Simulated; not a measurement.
**GeCl+ (triplet): PBE, r2SCAN, PBE0, B3LYP, wB97M-V, B2PLYP, RPA-PBE over vertical gaps between states, cc-pVDZ**

How well do these functionals follow the top wave-function level for GeCl+ (triplet) over vertical gaps between states?

Computed with an electronic-structure code, Gaussian basis. Level: cc-pVDZ, all electrons in the functionals, frozen cores in the correlation of double hybrids and RPA.

Plan: PBE, r2SCAN, PBE0, B3LYP, wB97M-V, B2PLYP, RPA-PBE, at charge 1, triplet; charge 1, singlet; charge 1, quintet.

5 further runs of the same task are left out: 2 for a known fault of the program, 3 set aside as unsound or not needed.

### 1 The geometry

The geometry is a PBE0/def2-TZVP stationary point (not a proven minimum). No spin-orbit coupling is included. The filled d shell of Ge may be among the frozen orbitals whatever the setting's name suggests; the logs give the count.

2 atoms, charge 1, spin multiplicity 3.

Atoms are counted from 1 here; the program's logs count them from 0.

Bond lengths: Ge1–Cl2 2.121 Å.

No dispersion term is added; wB97M-V holds VV10 nonlocal correlation. B3LYP takes the VWN-RPA correlation.

The geometry shown and the zero of energy belong to the point charge 1, triplet. The yardstick, UCCSDTQ, and other wave-function levels (R restricted, U unrestricted, valence and pair active spaces) come from earlier runs.

### 2 PBE, charge 1, triplet

Contents of in.yaml:

```yaml
crystal:
  periodic: [false, false, false]
  atoms:
    - {symbol: Ge, position_ang: [0.000000, 0.000000, 0.000000]}
    - {symbol: Cl, position_ang: [0.000000, 0.000000, 2.120600]}
basis:
  gaussian: {orbitals: cc-pVDZ}
total_charge: 1
magnetization: {spin_polarized: true, initial_magnetization: 2}
hamiltonian: {xc: {name: PBE}}
output: {orbitals: {seedname: orbitals}}
```

Command:

```sh
$ dft run in.yaml --threads 1 --pin off --events-out ev --progress --plain --max-ram 4096MiB --backend cpu
```

Output:

```text
Functional definition: PBE
  name "PBE"
  cite "Perdew, Burke & Ernzerhof, Phys. Rev. Lett. 77, 3865 (1996) doi:10.1103/PhysRevLett.77.3865"
  parent pbe
  parameter kappa = 0.804
  parameter beta = 0.06672455060314922
  exchange = pbe_x(kappa = kappa, mu = beta*pi^2/3)
  correlation = pbe_c(beta = beta)
523 factors; integrals over basis functions are off by at most 7.6e-4 eV
mean field evaluation 1: about -69009.1696 eV, gradient 2.9e1 eV
mean field evaluation 2: about -68944.5112 eV, gradient 8.5e1 eV
mean field evaluation 4: about -69012.3351 eV, gradient 1.6e1 eV
mean field evaluation 8: about -69015.1070 eV, gradient 8.8e-2 eV
mean field evaluation 16: about -69015.1068 eV, gradient 3.7e-6 eV
mean field evaluation 32: about -69014.0985 eV, gradient 2.5e-4 eV
mean field evaluation 64: about -69015.0842 eV, gradient 8.3e-1 eV
mean field -69015.10676946 eV, -2536.2583936581 hartree, gradient 3.8e-6 eV, S^2 2.003248; 10 other end points of the search recorded, 0 dependent functions left out
reference -69015.10679670 eV, -2536.2583946592 hartree; 25, 23 occupied and 20, 22 virtual orbitals, 523 factors
Total energy: -69015.10679670 eV, -2536.2583946592 hartree
```

It took 3.4 s on 1 thread of AMD EPYC 7R13, shared host.

From the report: ⟨S²⟩ of the determinant 2.003 (pure triplet: 2.00).

### 3 PBE, charge 1, singlet

Edit in.yaml of step 2 so:

```diff
@@ -8,3 +8,2 @@
 total_charge: 1
-magnetization: {spin_polarized: true, initial_magnetization: 2}
 hamiltonian: {xc: {name: PBE}}
```

The command is unchanged.

Output:

```text
Functional definition: PBE
  name "PBE"
  cite "Perdew, Burke & Ernzerhof, Phys. Rev. Lett. 77, 3865 (1996) doi:10.1103/PhysRevLett.77.3865"
  parent pbe
  parameter kappa = 0.804
  parameter beta = 0.06672455060314922
  exchange = pbe_x(kappa = kappa, mu = beta*pi^2/3)
  correlation = pbe_c(beta = beta)
523 factors; integrals over basis functions are off by at most 7.6e-4 eV
mean field evaluation 1: about -69012.3624 eV, gradient 4.4e1 eV
mean field evaluation 2: about -68902.2061 eV, gradient 1.5e2 eV
mean field evaluation 4: about -69018.9861 eV, gradient 8.0e0 eV
mean field evaluation 8: about -69019.1966 eV, gradient 2.0e-1 eV
mean field -69019.19675379 eV, -2536.4086978099 hartree, gradient 4.3e-5 eV, S^2 0.000000; 0 other end points of the search recorded, 0 dependent functions left out
reference -69019.19677792 eV, -2536.4086986968 hartree; 24, 24 occupied and 21, 21 virtual orbitals, 523 factors
Total energy: -69019.19677792 eV, -2536.4086986968 hartree
```

Run time: 0.6 s. Hardware: 1 thread of AMD EPYC 7R13, shared host.

From charge 1, triplet: -4.090 eV.

### 4 PBE, charge 1, quintet

Edit in.yaml of step 3 so:

```diff
@@ -8,2 +8,3 @@
 total_charge: 1
+magnetization: {spin_polarized: true, initial_magnetization: 4}
 hamiltonian: {xc: {name: PBE}}
```

The command is unchanged.

Output:

```text
Functional definition: PBE
  name "PBE"
  cite "Perdew, Burke & Ernzerhof, Phys. Rev. Lett. 77, 3865 (1996) doi:10.1103/PhysRevLett.77.3865"
  parent pbe
  parameter kappa = 0.804
  parameter beta = 0.06672455060314922
  exchange = pbe_x(kappa = kappa, mu = beta*pi^2/3)
  correlation = pbe_c(beta = beta)
523 factors; integrals over basis functions are off by at most 7.6e-4 eV
mean field evaluation 1: about -69009.1985 eV, gradient 1.2e1 eV
mean field evaluation 2: about -69008.8902 eV, gradient 1.4e1 eV
mean field evaluation 4: about -69010.1917 eV, gradient 6.6e-1 eV
mean field evaluation 8: about -69010.1957 eV, gradient 6.4e-3 eV
mean field evaluation 16: about -69010.0458 eV, gradient 4.6e0 eV
mean field -69010.19565338 eV, -2536.0779134709 hartree, gradient 8.4e-6 eV, S^2 6.002525; 2 other end points of the search recorded, 0 dependent functions left out
reference -69010.19568190 eV, -2536.0779145192 hartree; 26, 22 occupied and 19, 23 virtual orbitals, 523 factors
Total energy: -69010.19568190 eV, -2536.0779145192 hartree
```

Wall time 1.1 s (1 thread of AMD EPYC 7R13, shared host).

From the report: ⟨S²⟩ of the determinant 6.003 (pure quintet: 6.00).

From charge 1, triplet: +4.911 eV.

### 5 r2SCAN, charge 1, triplet

Contents of in.yaml:

```yaml
crystal:
  periodic: [false, false, false]
  atoms:
    - {symbol: Ge, position_ang: [0.000000, 0.000000, 0.000000]}
    - {symbol: Cl, position_ang: [0.000000, 0.000000, 2.120600]}
basis:
  gaussian: {orbitals: cc-pVDZ}
total_charge: 1
magnetization: {spin_polarized: true, initial_magnetization: 2}
hamiltonian: {xc: {name: r2SCAN}}
```

Launched as before.

Output, shortened:

```text
Functional definition: r2SCAN
  name "r2SCAN"
  cite "Furness, Kaplan, Ning, Perdew & Sun, J. Phys. Chem. Lett. 11, 8208 (2020) doi:10.1021/acs.jpclett.0c02405"
  cite "Furness, Kaplan, Ning, Perdew & Sun, J. Phys. Chem. Lett. 11, 9248 (2020) doi:10.1021/acs.jpclett.0c03077"
  parent r2scan
[...]
523 factors; integrals over basis functions are off by at most 7.6e-4 eV
[...]
mean field -69027.47868946 eV, -2536.7130533321 hartree, gradient 3.2e-5 eV, S^2 2.006156; 9 other end points of the search recorded, 0 dependent functions left out
reference -69027.47869816 eV, -2536.7130536518 hartree; 25, 23 occupied and 20, 22 virtual orbitals, 523 factors
Total energy: -69027.47869816 eV, -2536.7130536518 hartree
```

Run time: 9 s. Hardware: 1 thread of AMD EPYC 7R13, shared host.

From the report: ⟨S²⟩ of the determinant 2.006 (pure triplet: 2.00).

### 6 r2SCAN, charge 1, singlet

Edit in.yaml of step 5 so:

```diff
@@ -8,3 +8,3 @@
 total_charge: 1
-magnetization: {spin_polarized: true, initial_magnetization: 2}
 hamiltonian: {xc: {name: r2SCAN}}
+output: {forces: true}
```

The command is unchanged.

Output, shortened:

```text
Functional definition: r2SCAN
  name "r2SCAN"
  cite "Furness, Kaplan, Ning, Perdew & Sun, J. Phys. Chem. Lett. 11, 8208 (2020) doi:10.1021/acs.jpclett.0c02405"
  cite "Furness, Kaplan, Ning, Perdew & Sun, J. Phys. Chem. Lett. 11, 9248 (2020) doi:10.1021/acs.jpclett.0c03077"
  parent r2scan
[...]
523 factors; integrals over basis functions are off by at most 7.6e-4 eV
[...]
mean field -69031.39045200 eV, -2536.8568079540 hartree, gradient 2.1e-5 eV, S^2 0.000000; 0 other end points of the search recorded, 0 dependent functions left out
[...]
reference -69031.39045876 eV, -2536.8568082024 hartree; 24, 24 occupied and 21, 21 virtual orbitals, 523 factors
Total energy: -69031.39045876 eV, -2536.8568082024 hartree
Atom 0 at     0.000000     0.000000     0.000000 Å, force     0.000000    -0.000000     0.803291 eV/Å
Atom 1 at     0.000000     0.000000     2.120600 Å, force    -0.000000     0.000000    -0.803291 eV/Å
Dipole moment:    -0.000000    -0.000000    -0.532067 e Å
```

It took 1.4 s on 1 thread of AMD EPYC 7R13, shared host.

From charge 1, triplet: -3.912 eV.

### 7 r2SCAN, charge 1, quintet

Edit in.yaml of step 6 so:

```diff
@@ -8,3 +8,3 @@
 total_charge: 1
+magnetization: {spin_polarized: true, initial_magnetization: 4}
 hamiltonian: {xc: {name: r2SCAN}}
-output: {forces: true}
```

Launched as before.

Output:

```text
Functional definition: r2SCAN
  name "r2SCAN"
  cite "Furness, Kaplan, Ning, Perdew & Sun, J. Phys. Chem. Lett. 11, 8208 (2020) doi:10.1021/acs.jpclett.0c02405"
  cite "Furness, Kaplan, Ning, Perdew & Sun, J. Phys. Chem. Lett. 11, 9248 (2020) doi:10.1021/acs.jpclett.0c03077"
  parent r2scan
  parameter k0 = 0.174
  parameter k1 = 0.065
  parameter a1 = 4.9479
  exchange = r2scan_x(k0 = k0, k1 = k1, a1 = a1)
  correlation = r2scan_c
523 factors; integrals over basis functions are off by at most 7.6e-4 eV
mean field evaluation 1: about -69022.1316 eV, gradient 1.1e1 eV
mean field evaluation 2: about -69022.4472 eV, gradient 8.5e0 eV
mean field evaluation 4: about -69022.9521 eV, gradient 7.6e-1 eV
mean field evaluation 8: about -69022.9573 eV, gradient 9.1e-3 eV
mean field evaluation 16: about -69022.9544 eV, gradient 1.2e-1 eV
mean field -69022.95733453 eV, -2536.5468966030 hartree, gradient 3.6e-5 eV, S^2 6.005656; 1 other end points of the search recorded, 0 dependent functions left out
reference -69022.95734305 eV, -2536.5468969164 hartree; 26, 22 occupied and 19, 23 virtual orbitals, 523 factors
Total energy: -69022.95734305 eV, -2536.5468969164 hartree
```

It took 2.6 s on 1 thread of AMD EPYC 7R13, shared host.

From the report: ⟨S²⟩ of the determinant 6.006 (pure quintet: 6.00).

From charge 1, triplet: +4.521 eV.

### 8 PBE0, charge 1, triplet

Edit in.yaml of step 7 so:

```diff
@@ -8,3 +8,4 @@
 total_charge: 1
-magnetization: {spin_polarized: true, initial_magnetization: 4}
-hamiltonian: {xc: {name: r2SCAN}}
+magnetization: {spin_polarized: true, initial_magnetization: 2}
+hamiltonian: {xc: {name: PBE0}}
+output: {orbitals: {seedname: orbitals}}
```

The command is unchanged.

Output:

```text
Functional definition: PBE0
  name "PBE0"
  cite "Adamo & Barone, J. Chem. Phys. 110, 6158 (1999) doi:10.1063/1.478522"
  cite "Perdew, Burke & Ernzerhof, Phys. Rev. Lett. 77, 3865 (1996) doi:10.1103/PhysRevLett.77.3865"
  parent pbe
  parameter a = 0.25
  parameter kappa = 0.804
  parameter beta = 0.06672455060314922
  exchange = (1 - a)*pbe_x(kappa = kappa, mu = beta*pi^2/3) + a*exact_x
  correlation = pbe_c(beta = beta)
523 factors; integrals over basis functions are off by at most 7.6e-4 eV
mean field evaluation 1: about -69012.9423 eV, gradient 2.5e1 eV
mean field evaluation 2: about -68982.8985 eV, gradient 6.8e1 eV
mean field evaluation 4: about -69017.4273 eV, gradient 2.3e0 eV
mean field evaluation 8: about -69017.4842 eV, gradient 2.7e-2 eV
mean field evaluation 16: about -69017.4843 eV, gradient 1.5e-5 eV
mean field -69017.48425311 eV, -2536.3457645706 hartree, gradient 1.5e-5 eV, S^2 2.006432; 2 other end points of the search recorded, 0 dependent functions left out
reference -69017.48427365 eV, -2536.3457653257 hartree; 25, 23 occupied and 20, 22 virtual orbitals, 523 factors
Total energy: -69017.48427365 eV, -2536.3457653257 hartree
```

It took 1.5 s on 1 thread of AMD EPYC 7R13, shared host.

From the report: ⟨S²⟩ of the determinant 2.006 (pure triplet: 2.00).

### 9 PBE0, charge 1, singlet

Edit in.yaml of step 8 so:

```diff
@@ -8,4 +8,3 @@
 total_charge: 1
-magnetization: {spin_polarized: true, initial_magnetization: 2}
 hamiltonian: {xc: {name: PBE0}}
-output: {orbitals: {seedname: orbitals}}
+output: {forces: true, orbitals: {seedname: orbitals}}
```

The command is unchanged.

Output, shortened:

```text
Functional definition: PBE0
  name "PBE0"
  cite "Adamo & Barone, J. Chem. Phys. 110, 6158 (1999) doi:10.1063/1.478522"
  cite "Perdew, Burke & Ernzerhof, Phys. Rev. Lett. 77, 3865 (1996) doi:10.1103/PhysRevLett.77.3865"
  parent pbe
[...]
523 factors; integrals over basis functions are off by at most 7.6e-4 eV
[...]
mean field -69021.43378960 eV, -2536.4909073597 hartree, gradient 1.5e-5 eV, S^2 0.000000; 0 other end points of the search recorded, 0 dependent functions left out
[...]
reference -69021.43380785 eV, -2536.4909080302 hartree; 24, 24 occupied and 21, 21 virtual orbitals, 523 factors
Total energy: -69021.43380785 eV, -2536.4909080302 hartree
Atom 0 at     0.000000     0.000000     0.000000 Å, force    -0.000000    -0.000000     0.867228 eV/Å
Atom 1 at     0.000000     0.000000     2.120600 Å, force    -0.000000    -0.000000    -0.867228 eV/Å
Dipole moment:    -0.000000    -0.000000    -0.576069 e Å
```

It took 0.94 s on 1 thread of AMD EPYC 7R13, shared host.

From charge 1, triplet: -3.950 eV.

Orbitals, density, ELF and potential are computed afterwards from the orbital file.

Frontier orbitals at PBE0/cc-pVDZ, with the share of their density that lies nearest to each atom:

```csv
orbital,energy (eV),lies on
HOMO-1,-16.21,Cl2 90 %; Ge1 10 %
HOMO,-16.18,Ge1 51 %; Cl2 49 %
LUMO,-9.72,Ge1 87 %; Cl2 13 %
```

ELF in a plane through or near 2 of the atoms.

Values, 10 rows by 14 columns:
```
0.00 0.00 0.00 0.00 0.00 0.00 0.00 0.00 0.01 0.00 0.00 0.00 0.00 0.00
0.00 0.00 0.02 0.18 0.25 0.08 0.04 0.08 0.19 0.19 0.10 0.01 0.00 0.00
0.00 0.03 0.30 0.80 0.69 0.28 0.15 0.26 0.50 0.55 0.38 0.11 0.02 0.00
0.00 0.38 0.95 0.90 0.47 0.25 0.27 0.57 0.82 0.86 0.78 0.38 0.10 0.00
0.01 0.79 0.99 0.68 0.39 0.61 0.17 0.73 0.37 0.21 0.84 0.61 0.19 0.01
0.02 0.85 0.99 0.61 0.63 0.50 0.23 0.74 0.48 0.66 0.71 0.66 0.21 0.01
0.01 0.63 0.99 0.80 0.26 0.23 0.21 0.68 0.79 0.75 0.86 0.51 0.15 0.00
0.00 0.15 0.73 0.94 0.67 0.34 0.25 0.41 0.70 0.76 0.61 0.23 0.05 0.00
0.00 0.01 0.15 0.60 0.58 0.21 0.10 0.19 0.39 0.42 0.27 0.07 0.01 0.00
0.00 0.00 0.00 0.02 0.04 0.02 0.01 0.02 0.05 0.04 0.02 0.00 0.00 0.00
```
The map spans 7.3 Å across and 5.2 Å up, centred on the molecule. Atoms in the plane (x, y in Å): Ge1 (-1.1, 0.0), Cl2 (1.1, 0.0).

On the surface of density 0.002 e/bohr³ the electrostatic potential runs from 4.43 V near Cl2 to 8.44 V near Ge1.

### 10 PBE0, charge 1, quintet

Edit in.yaml of step 9 so:

```diff
@@ -8,3 +8,4 @@
 total_charge: 1
+magnetization: {spin_polarized: true, initial_magnetization: 4}
 hamiltonian: {xc: {name: PBE0}}
-output: {forces: true, orbitals: {seedname: orbitals}}
+output: {orbitals: {seedname: orbitals}}
```

Launched as before.

Output:

```text
Functional definition: PBE0
  name "PBE0"
  cite "Adamo & Barone, J. Chem. Phys. 110, 6158 (1999) doi:10.1063/1.478522"
  cite "Perdew, Burke & Ernzerhof, Phys. Rev. Lett. 77, 3865 (1996) doi:10.1103/PhysRevLett.77.3865"
  parent pbe
  parameter a = 0.25
  parameter kappa = 0.804
  parameter beta = 0.06672455060314922
  exchange = (1 - a)*pbe_x(kappa = kappa, mu = beta*pi^2/3) + a*exact_x
  correlation = pbe_c(beta = beta)
523 factors; integrals over basis functions are off by at most 7.6e-4 eV
mean field evaluation 1: about -69012.1733 eV, gradient 8.9e0 eV
mean field evaluation 2: about -69012.5821 eV, gradient 5.6e0 eV
mean field evaluation 4: about -69012.8144 eV, gradient 5.1e-1 eV
mean field evaluation 8: about -69012.8467 eV, gradient 1.2e-2 eV
mean field evaluation 16: about -69012.8467 eV, gradient 6.9e-5 eV
mean field -69012.84668053 eV, -2536.1753369218 hartree, gradient 6.9e-5 eV, S^2 6.003698; 0 other end points of the search recorded, 0 dependent functions left out
reference -69012.84670197 eV, -2536.1753377098 hartree; 26, 22 occupied and 19, 23 virtual orbitals, 523 factors
Total energy: -69012.84670197 eV, -2536.1753377098 hartree
```

It took 1.2 s on 1 thread of AMD EPYC 7R13, shared host.

From the report: ⟨S²⟩ of the determinant 6.004 (pure quintet: 6.00).

From charge 1, triplet: +4.638 eV.

### 11 B3LYP, charge 1, triplet

Contents of in.yaml:

```yaml
crystal:
  periodic: [false, false, false]
  atoms:
    - {symbol: Ge, position_ang: [0.000000, 0.000000, 0.000000]}
    - {symbol: Cl, position_ang: [0.000000, 0.000000, 2.120600]}
basis:
  gaussian: {orbitals: cc-pVDZ}
total_charge: 1
magnetization: {spin_polarized: true, initial_magnetization: 2}
hamiltonian: {xc: {name: B3LYP}}
```

Same command.

Output, shortened:

```text
Functional definition: B3LYP
  name "B3LYP"
  cite "Stephens, Devlin, Chabalowski & Frisch, J. Phys. Chem. 98, 11623 (1994) doi:10.1021/j100096a001"
  cite "Becke, Phys. Rev. A 38, 3098 (1988) doi:10.1103/PhysRevA.38.3098"
  cite "Lee, Yang & Parr, Phys. Rev. B 37, 785 (1988) doi:10.1103/PhysRevB.37.785"
  cite "Vosko, Wilk & Nusair, Can. J. Phys. 58, 1200 (1980) doi:10.1139/p80-159"
[...]
523 factors; integrals over basis functions are off by at most 7.6e-4 eV
[...]
mean field -69030.30367845 eV, -2536.8168697628 hartree, gradient 3.8e-6 eV, S^2 2.004673; 3 other end points of the search recorded, 0 dependent functions left out
reference -69030.30385508 eV, -2536.8168762538 hartree; 25, 23 occupied and 20, 22 virtual orbitals, 523 factors
Total energy: -69030.30385508 eV, -2536.8168762538 hartree
```

Run time: 2.5 s. Hardware: 1 thread of AMD EPYC 7R13, shared host.

From the report: ⟨S²⟩ of the determinant 2.005 (pure triplet: 2.00).

### 12 B3LYP, charge 1, singlet

Edit in.yaml of step 11 so:

```diff
@@ -8,3 +8,2 @@
 total_charge: 1
-magnetization: {spin_polarized: true, initial_magnetization: 2}
 hamiltonian: {xc: {name: B3LYP}}
```

Launched as before.

Output, shortened:

```text
Functional definition: B3LYP
  name "B3LYP"
  cite "Stephens, Devlin, Chabalowski & Frisch, J. Phys. Chem. 98, 11623 (1994) doi:10.1021/j100096a001"
  cite "Becke, Phys. Rev. A 38, 3098 (1988) doi:10.1103/PhysRevA.38.3098"
  cite "Lee, Yang & Parr, Phys. Rev. B 37, 785 (1988) doi:10.1103/PhysRevB.37.785"
  cite "Vosko, Wilk & Nusair, Can. J. Phys. 58, 1200 (1980) doi:10.1139/p80-159"
[...]
523 factors; integrals over basis functions are off by at most 7.6e-4 eV
[...]
mean field -69034.42597639 eV, -2536.9683614179 hartree, gradient 2.5e-5 eV, S^2 0.000000; 0 other end points of the search recorded, 0 dependent functions left out
reference -69034.42614943 eV, -2536.9683677768 hartree; 24, 24 occupied and 21, 21 virtual orbitals, 523 factors
Total energy: -69034.42614943 eV, -2536.9683677768 hartree
```

Run time: 0.77 s. Hardware: 1 thread of AMD EPYC 7R13, shared host.

From charge 1, triplet: -4.122 eV.

### 13 B3LYP, charge 1, quintet

Edit in.yaml of step 12 so:

```diff
@@ -8,2 +8,3 @@
 total_charge: 1
+magnetization: {spin_polarized: true, initial_magnetization: 4}
 hamiltonian: {xc: {name: B3LYP}}
```

Launched as before.

Output, shortened:

```text
Functional definition: B3LYP
  name "B3LYP"
  cite "Stephens, Devlin, Chabalowski & Frisch, J. Phys. Chem. 98, 11623 (1994) doi:10.1021/j100096a001"
  cite "Becke, Phys. Rev. A 38, 3098 (1988) doi:10.1103/PhysRevA.38.3098"
  cite "Lee, Yang & Parr, Phys. Rev. B 37, 785 (1988) doi:10.1103/PhysRevB.37.785"
  cite "Vosko, Wilk & Nusair, Can. J. Phys. 58, 1200 (1980) doi:10.1139/p80-159"
[...]
523 factors; integrals over basis functions are off by at most 7.6e-4 eV
[...]
mean field -69025.37260979 eV, -2536.6356563320 hartree, gradient 5.9e-5 eV, S^2 6.003037; 0 other end points of the search recorded, 0 dependent functions left out
reference -69025.37278845 eV, -2536.6356628976 hartree; 26, 22 occupied and 19, 23 virtual orbitals, 523 factors
Total energy: -69025.37278845 eV, -2536.6356628976 hartree
```

Wall time 1.2 s (1 thread of AMD EPYC 7R13, shared host).

From the report: ⟨S²⟩ of the determinant 6.003 (pure quintet: 6.00).

From charge 1, triplet: +4.931 eV.

### 14 wB97M-V, charge 1, triplet

Edit in.yaml of step 13 so:

```diff
@@ -8,3 +8,4 @@
 total_charge: 1
-magnetization: {spin_polarized: true, initial_magnetization: 4}
-hamiltonian: {xc: {name: B3LYP}}
+magnetization: {spin_polarized: true, initial_magnetization: 2}
+hamiltonian: {xc: {name: wB97M-V}}
+output: {orbitals: {seedname: orbitals}}
```

Launched as before.

Output, shortened:

```text
Functional definition: wB97M-V
  name "wB97M-V"
  cite "Mardirossian & Head-Gordon, J. Chem. Phys. 144, 214110 (2016) doi:10.1063/1.4952647"
  cite "Becke, J. Chem. Phys. 107, 8554 (1997) doi:10.1063/1.475007"
  cite "Vydrov & Van Voorhis, J. Chem. Phys. 133, 244103 (2010) doi:10.1063/1.3521275"
  # Of w^i u^j: cxij and so on, Table III.
[...]
  gx(w, u) = 1 - cx + cx01*u + cx10*w
  gss(w, u) = css00 + css04*u^4 + css10*w + css20*w^2 + css43*w^4*u^3
  gos(w, u) = cos00 + cos10*w + (cos20 + cos21*u)*w^2 + (cos60 + cos61*u)*w^6
[...]
      + integral(e_c_pw_mod_opposite_spin*gos(b97_w_opposite, b97_u_opposite)) + vv10(b, c)
523 factors; integrals over basis functions are off by at most 7.6e-4 eV
121 factors; integrals over basis functions are off by at most 2.6e-5 eV
[...]
mean field -69025.07157288 eV, -2536.6245934294 hartree, gradient 2.3e-5 eV, S^2 2.006999; 2 other end points of the search recorded, 0 dependent functions left out
reference -69025.07159953 eV, -2536.6245944088 hartree; 25, 23 occupied and 20, 22 virtual orbitals, 523 factors
Total energy: -69025.07159953 eV, -2536.6245944088 hartree
```

Wall time 5.5 s (1 thread of AMD EPYC 7R13, shared host).

From the report: ⟨S²⟩ of the determinant 2.007 (pure triplet: 2.00).

(Part 1 of 2 ends here.)
